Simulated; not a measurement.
# C₃H₇ClGe: a short trajectory

Aim: follow C₃H₇ClGe for 30 steps with a Nosé-Hoover thermostat (1500 K) and see how far bonds stretch and how energy moves between motion and potential.

Method: BLYP/6-31G* with D3(BJ) with three-body dispersion; program: unnamed code, Gaussian basis.

## 1. The relaxed structure

An earlier PBE0-D4 in a triple-zeta def2 set relaxation fixed the geometry.

SMILES `C[CH](C)[Ge][Cl]`, 12 atoms, charge 0, spin multiplicity 1.

Atoms are counted from 1 here; the program's logs count them from 0.

Bond lengths: C1–C2 1.522 Å, C1–H6 1.093 Å, C1–H7 1.096 Å, C1–H8 1.095 Å, C2–C3 1.524 Å, C2–Ge4 2.007 Å, C2–H9 1.099 Å, C3–H10 1.096 Å, C3–H11 1.095 Å, C3–H12 1.093 Å, Ge4–Cl5 2.201 Å. Angles: C2–C1–H6 110.9°, C2–C1–H7 110.7°, C2–C1–H8 112.5°, H6–C1–H7 107.7°, H6–C1–H8 107.7°, H7–C1–H8 107.1°, C1–C2–C3 112.1°, C1–C2–Ge4 112.4°, C1–C2–H9 109.1°, C3–C2–Ge4 110.4°, C3–C2–H9 108.9°, Ge4–C2–H9 103.6°, C2–C3–H10 110.7°, C2–C3–H11 112.7°, C2–C3–H12 110.9°, H10–C3–H11 107.0°, H10–C3–H12 107.7°, H11–C3–H12 107.7° and more.

## 2. Dynamics

Contents of in.yaml:

```yaml
crystal:
  periodic: [false, false, false]
  atoms:
    - {symbol: C, position_ang: [-0.652694, 0.354550, 1.112491]}
    - {symbol: C, position_ang: [-0.114314, -0.607264, 0.062368]}
    - {symbol: C, position_ang: [1.253418, -0.180270, -0.457795]}
    - {symbol: Ge, position_ang: [-1.391134, -0.868809, -1.463258]}
    - {symbol: Cl, position_ang: [-1.469451, 1.226205, -2.132033]}
    - {symbol: H, position_ang: [-0.766183, 1.359555, 0.698872]}
    - {symbol: H, position_ang: [0.032784, 0.420572, 1.964917]}
    - {symbol: H, position_ang: [-1.626235, 0.044750, 1.505311]}
    - {symbol: H, position_ang: [-0.029993, -1.609821, 0.503626]}
    - {symbol: H, position_ang: [1.982245, -0.137627, 0.359254]}
    - {symbol: H, position_ang: [1.654045, -0.869803, -1.208378]}
    - {symbol: H, position_ang: [1.204412, 0.812861, -0.911376]}
basis:
  gaussian: {orbitals: "6-31G*"}
hamiltonian: {xc: {name: BLYP}, dispersion: d3bjatm}
md: {timestep: 0.5 fs, n_steps: 30, ensemble: nvt_nose_hoover, temperature: 1500, initial_velocities: maxwell_boltzmann, seed: 599}
```

Run with:

```sh
$ dft run in.yaml --threads 4 --pin off --events-out ev --progress --plain --max-ram 11315MiB
```

The program printed:

```text
Functional definition: BLYP
  name "BLYP"
  cite "Becke, Phys. Rev. A 38, 3098 (1988) doi:10.1103/PhysRevA.38.3098"
  cite "Lee, Yang & Parr, Phys. Rev. B 37, 785 (1988) doi:10.1103/PhysRevB.37.785"
  parameter beta = 0.0042
  parameter a = 0.04918
  parameter b = 0.132
  parameter c = 0.2533
  parameter d = 0.349
  exchange = b88_x(beta = beta)
  correlation = lyp_c(a = a, b = b, c = c, d = d)
1395 factors; their error is unknown
mean field evaluation 1: about -72245.8854 eV, gradient 7.1e1 eV
mean field evaluation 2: about -72159.6994 eV, gradient 1.7e2 eV
mean field evaluation 4: about -72257.9043 eV, gradient 1.4e1 eV
mean field evaluation 8: about -72258.3840 eV, gradient 1.2e-1 eV
mean field evaluation 16: about -72258.3089 eV, gradient 3.3e-4 eV
mean field -72258.30892898 eV, -2655.4438746991 hartree, gradient 1.0e-5 eV, S^2 0.000000; 0 other end points of the search recorded, 0 dependent functions left out
the calculation of the forces begins
reference -72258.30924762 eV, -2655.4438864090 hartree; 37, 37 occupied and 76, 76 virtual orbitals, 1395 factors
md step     0: t =     0.00 fs  T =  1500.0 K  F+E_penalty+E_count = -72259.01471403 eV  E_kin = 1.938900 eV  conserved = -72257.07581404 eV  (32 SCF iters)
these checks for a lower state are left out or cut short: starts, cluster_reference, orbital_swaps, neighbouring_geometries, increment
1395 factors; their error is unknown
mean field -72258.20991684 eV, -2655.4402360699 hartree, gradient 9.8e-6 eV, S^2 0.000000; 0 other end points of the search recorded, 0 dependent functions left out
the calculation of the forces begins
reference -72258.21023546 eV, -2655.4402477790 hartree; 37, 37 occupied and 76, 76 virtual orbitals, 1395 factors
md step     1: t =     0.50 fs  T =  1424.2 K  F+E_penalty+E_count = -72258.91553517 eV  E_kin = 1.840918 eV  conserved = -72257.07461742 eV  (32 SCF iters, 3 dispersion substeps)
these checks for a lower state are left out or cut short: starts, cluster_reference, orbital_swaps, neighbouring_geometries, increment
1395 factors; their error is unknown
mean field evaluation 32: about -72257.9752 eV, gradient 3.4e-1 eV
mean field -72257.97537327 eV, -2655.4316167530 hartree, gradient 9.6e-6 eV, S^2 0.000000; 0 other end points of the search recorded, 0 dependent functions left out
the calculation of the forces begins
reference -72257.97569224 eV, -2655.4316284747 hartree; 37, 37 occupied and 76, 76 virtual orbitals, 1395 factors
md step     2: t =     1.00 fs  T =  1246.2 K  F+E_penalty+E_count = -72258.68065894 eV  E_kin = 1.610819 eV  conserved = -72257.06984593 eV  (32 SCF iters, 3 dispersion substeps)
[... from here on, the SCF cycles and remarks between the steps are left out ...]
md step     3: t =     1.50 fs  T =  1023.0 K  F+E_penalty+E_count = -72258.38553047 eV  E_kin = 1.322333 eV  conserved = -72257.06322034 eV  (32 SCF iters, 3 dispersion substeps)
md step     4: t =     2.00 fs  T =   829.5 K  F+E_penalty+E_count = -72258.13071287 eV  E_kin = 1.072166 eV  conserved = -72257.05860219 eV  (32 SCF iters, 3 dispersion substeps)
md step     5: t =     2.50 fs  T =   717.2 K  F+E_penalty+E_count = -72257.98576319 eV  E_kin = 0.927081 eV  conserved = -72257.05878743 eV  (32 SCF iters, 3 dispersion substeps)
md step     6: t =     3.00 fs  T =   686.4 K  F+E_penalty+E_count = -72257.94962606 eV  E_kin = 0.887284 eV  conserved = -72257.06251483 eV  (32 SCF iters, 3 dispersion substeps)
md step     7: t =     3.50 fs  T =   697.1 K  F+E_penalty+E_count = -72257.96708618 eV  E_kin = 0.901110 eV  conserved = -72257.06624147 eV  (32 SCF iters, 3 dispersion substeps)
md step     8: t =     4.00 fs  T =   705.1 K  F+E_penalty+E_count = -72257.97875633 eV  E_kin = 0.911348 eV  conserved = -72257.06779072 eV  (32 SCF iters, 3 dispersion substeps)
md step     9: t =     4.50 fs  T =   687.1 K  F+E_penalty+E_count = -72257.95486789 eV  E_kin = 0.888112 eV  conserved = -72257.06727792 eV  (32 SCF iters, 3 dispersion substeps)
md step    10: t =     5.00 fs  T =   643.3 K  F+E_penalty+E_count = -72257.89673029 eV  E_kin = 0.831556 eV  conserved = -72257.06585407 eV  (32 SCF iters, 3 dispersion substeps)
md step    11: t =     5.50 fs  T =   586.2 K  F+E_penalty+E_count = -72257.82137185 eV  E_kin = 0.757681 eV  conserved = -72257.06453788 eV  (32 SCF iters, 3 dispersion substeps)
md step    12: t =     6.00 fs  T =   528.9 K  F+E_penalty+E_count = -72257.74649073 eV  E_kin = 0.683693 eV  conserved = -72257.06381981 eV  (32 SCF iters, 3 dispersion substeps)
md step    13: t =     6.50 fs  T =   479.8 K  F+E_penalty+E_count = -72257.68262689 eV  E_kin = 0.620134 eV  conserved = -72257.06369390 eV  (32 SCF iters, 3 dispersion substeps)
md step    14: t =     7.00 fs  T =   441.3 K  F+E_penalty+E_count = -72257.63280070 eV  E_kin = 0.570402 eV  conserved = -72257.06378319 eV  (32 SCF iters, 3 dispersion substeps)
md step    15: t =     7.50 fs  T =   414.6 K  F+E_penalty+E_count = -72257.59783431 eV  E_kin = 0.535890 eV  conserved = -72257.06351912 eV  (32 SCF iters, 3 dispersion substeps)
md step    16: t =     8.00 fs  T =   405.1 K  F+E_penalty+E_count = -72257.58439810 eV  E_kin = 0.523693 eV  conserved = -72257.06248134 eV  (33 SCF iters, 3 dispersion substeps)
md step    17: t =     8.50 fs  T =   426.7 K  F+E_penalty+E_count = -72257.61043075 eV  E_kin = 0.551546 eV  conserved = -72257.06088452 eV  (33 SCF iters, 3 dispersion substeps)
md step    18: t =     9.00 fs  T =   497.8 K  F+E_penalty+E_count = -72257.70099165 eV  E_kin = 0.643477 eV  conserved = -72257.05978595 eV  (33 SCF iters, 3 dispersion substeps)
md step    19: t =     9.50 fs  T =   630.1 K  F+E_penalty+E_count = -72257.87229172 eV  E_kin = 0.814441 eV  conserved = -72257.06047681 eV  (33 SCF iters, 3 dispersion substeps)
md step    20: t =    10.00 fs  T =   814.5 K  F+E_penalty+E_count = -72258.11313573 eV  E_kin = 1.052861 eV  conserved = -72257.06338203 eV  (32 SCF iters, 3 dispersion substeps)
md step    21: t =    10.50 fs  T =  1017.6 K  F+E_penalty+E_count = -72258.37919821 eV  E_kin = 1.315288 eV  conserved = -72257.06765534 eV  (32 SCF iters, 3 dispersion substeps)
md step    22: t =    11.00 fs  T =  1190.3 K  F+E_penalty+E_count = -72258.60580884 eV  E_kin = 1.538521 eV  conserved = -72257.07182449 eV  (32 SCF iters, 3 dispersion substeps)
md step    23: t =    11.50 fs  T =  1285.4 K  F+E_penalty+E_count = -72258.73057847 eV  E_kin = 1.661535 eV  conserved = -72257.07448543 eV  (32 SCF iters, 3 dispersion substeps)
md step    24: t =    12.00 fs  T =  1274.6 K  F+E_penalty+E_count = -72258.71566458 eV  E_kin = 1.647607 eV  conserved = -72257.07444760 eV  (32 SCF iters, 3 dispersion substeps)
md step    25: t =    12.50 fs  T =  1162.3 K  F+E_penalty+E_count = -72258.56604157 eV  E_kin = 1.502351 eV  conserved = -72257.07099716 eV  (32 SCF iters, 3 dispersion substeps)
md step    26: t =    13.00 fs  T =   991.4 K  F+E_penalty+E_count = -72258.33839175 eV  E_kin = 1.281545 eV  conserved = -72257.06497926 eV  (32 SCF iters, 3 dispersion substeps)
md step    27: t =    13.50 fs  T =   831.6 K  F+E_penalty+E_count = -72258.12562343 eV  E_kin = 1.074918 eV  conserved = -72257.05955676 eV  (32 SCF iters, 3 dispersion substeps)
md step    28: t =    14.00 fs  T =   743.2 K  F+E_penalty+E_count = -72258.00943283 eV  E_kin = 0.960700 eV  conserved = -72257.05822864 eV  (32 SCF iters, 3 dispersion substeps)
md step    29: t =    14.50 fs  T =   742.2 K  F+E_penalty+E_count = -72258.01051606 eV  E_kin = 0.959386 eV  conserved = -72257.06125781 eV  (33 SCF iters, 3 dispersion substeps)
these checks for a lower state are left out or cut short: starts, cluster_reference, orbital_swaps, neighbouring_geometries, increment
1395 factors; their error is unknown
mean field evaluation 256: about -72257.3847 eV, gradient 1.3e-5 eV
mean field -72257.38471420 eV, -2655.4099104325 hartree, gradient 1.3e-5 eV, S^2 0.000000; 0 other end points of the search recorded, 0 dependent functions left out
the calculation of the forces begins
reference -72257.38503820 eV, -2655.4099223392 hartree; 37, 37 occupied and 76, 76 virtual orbitals, 1395 factors
1395 factors; their error is unknown
mean field -72257.38471420 eV, -2655.4099104325 hartree, gradient 1.3e-5 eV, S^2 0.000000; 1 other end points of the search recorded, 0 dependent functions left out
the calculation of the forces begins
reference -72257.38503820 eV, -2655.4099223392 hartree; 37, 37 occupied and 76, 76 virtual orbitals, 1395 factors
md step    30: t =    15.00 fs  T =   796.5 K  F+E_penalty+E_count = -72258.08431587 eV  E_kin = 1.029565 eV  conserved = -72257.06555862 eV  (54 SCF iters, 3 dispersion substeps)
Total energy: -72258.08463987 eV, -2655.4356322263 hartree
Atom 0 at    -0.589514     0.458149     1.209650 Å, force     0.525682    -5.663403     1.924280 eV/Å
Atom 1 at    -0.146868    -0.623682     0.106918 Å, force    -0.256637     0.753292     0.345614 eV/Å
Atom 2 at     1.232563    -0.148861    -0.447100 Å, force    -1.132515    -2.404040    -2.866489 eV/Å
Atom 3 at    -1.396626    -0.872823    -1.502737 Å, force     0.026960    -1.367479     0.535816 eV/Å
Atom 4 at    -1.467834     1.196986    -2.111619 Å, force    -0.101148     1.462514    -0.448887 eV/Å
Atom 5 at    -0.550751     1.360930     0.713110 Å, force     0.169331     2.693356    -0.295055 eV/Å
Atom 6 at     0.173550     0.138891     2.079076 Å, force    -1.292722     1.796567    -1.387397 eV/Å
Atom 7 at    -1.603392     0.159727     1.625815 Å, force     0.681138     0.745318    -0.430021 eV/Å
Atom 8 at    -0.104943    -1.625992     0.606880 Å, force     0.273068     0.359782    -0.360989 eV/Å
Atom 9 at     1.931184    -0.093187     0.313441 Å, force     2.039840    -0.641547     1.964581 eV/Å
Atom 10 at     1.598671    -0.898951    -1.340628 Å, force    -0.399435     1.810511     1.881069 eV/Å
Atom 11 at     1.229173     0.882770    -0.774826 Å, force    -0.533561     0.455128    -0.862523 eV/Å
Dipole moment:     0.161132    -0.249249     0.304022 e Å
```

Wall time 40 s (4 threads of Arm Neoverse V2, shared host).

## 3. The trajectory

Every 2 steps, with energies from the start:

```
time (fs)  T (K)  potential (meV)  conserved (meV)  C1–H6 (Å)
      0.0   1500              0.0             0.00      1.093
      1.0   1246            334.1             5.97      1.019
      2.0    829            884.0            17.21      0.988
      3.0    686           1065.1            13.30      1.014
      4.0    705           1036.0             8.02      1.081
      5.0    643           1118.0             9.96      1.160
      6.0    529           1268.2            11.99      1.225
      7.0    441           1381.9            12.03      1.267
      8.0    405           1430.3            13.33      1.278
      9.0    498           1313.7            16.03      1.260
     10.0    815            901.6            12.43      1.212
     11.0   1190            408.9             3.99      1.143
     12.0   1275            299.0             1.37      1.065
     13.0    991            676.3            10.83      1.006
     14.0    743           1005.3            17.58      0.992
     15.0    797            930.4            10.26      1.031
```

Positions (Å) and forces (eV/Å) at 15.0 fs:

```xyz
12

C    -0.590    0.458    1.210    0.526   -5.663    1.924
C    -0.147   -0.624    0.107   -0.257    0.753    0.346
C     1.233   -0.149   -0.447   -1.133   -2.404   -2.866
Ge   -1.397   -0.873   -1.503    0.027   -1.367    0.536
Cl   -1.468    1.197   -2.112   -0.101    1.463   -0.449
H    -0.551    1.361    0.713    0.169    2.693   -0.295
H     0.174    0.139    2.079   -1.293    1.797   -1.387
H    -1.603    0.160    1.626    0.681    0.745   -0.430
H    -0.105   -1.626    0.607    0.273    0.360   -0.361
H     1.931   -0.093    0.313    2.040   -0.642    1.965
H     1.599   -0.899   -1.341   -0.399    1.811    1.881
H     1.229    0.883   -0.775   -0.534    0.455   -0.863
```

## 4. What came out

| quantity | value |
| --- | --- |
| length | 30 steps of 0.5 fs |
| temperature, first and last frame | 1500, 797 K |
| temperature, second half | mean 826 K, from 405 to 1285 K |
| swing of the potential | 1430 meV |
| largest change of the conserved energy | 17.58 meV |
| range of C1–H6 | 0.988 to 1.278 Å |

**Reading.** The temperature starts at 1500 K and ranges from 405 to 1500 K; in so small a system it swings widely. The conserved energy moves by 17.58 meV, 1.2 % of the potential's swing, so the step is short enough for this stretch. C1–H6 swings most, by 0.29 Å; no bond breaks. A run of 15 fs gives no averages.
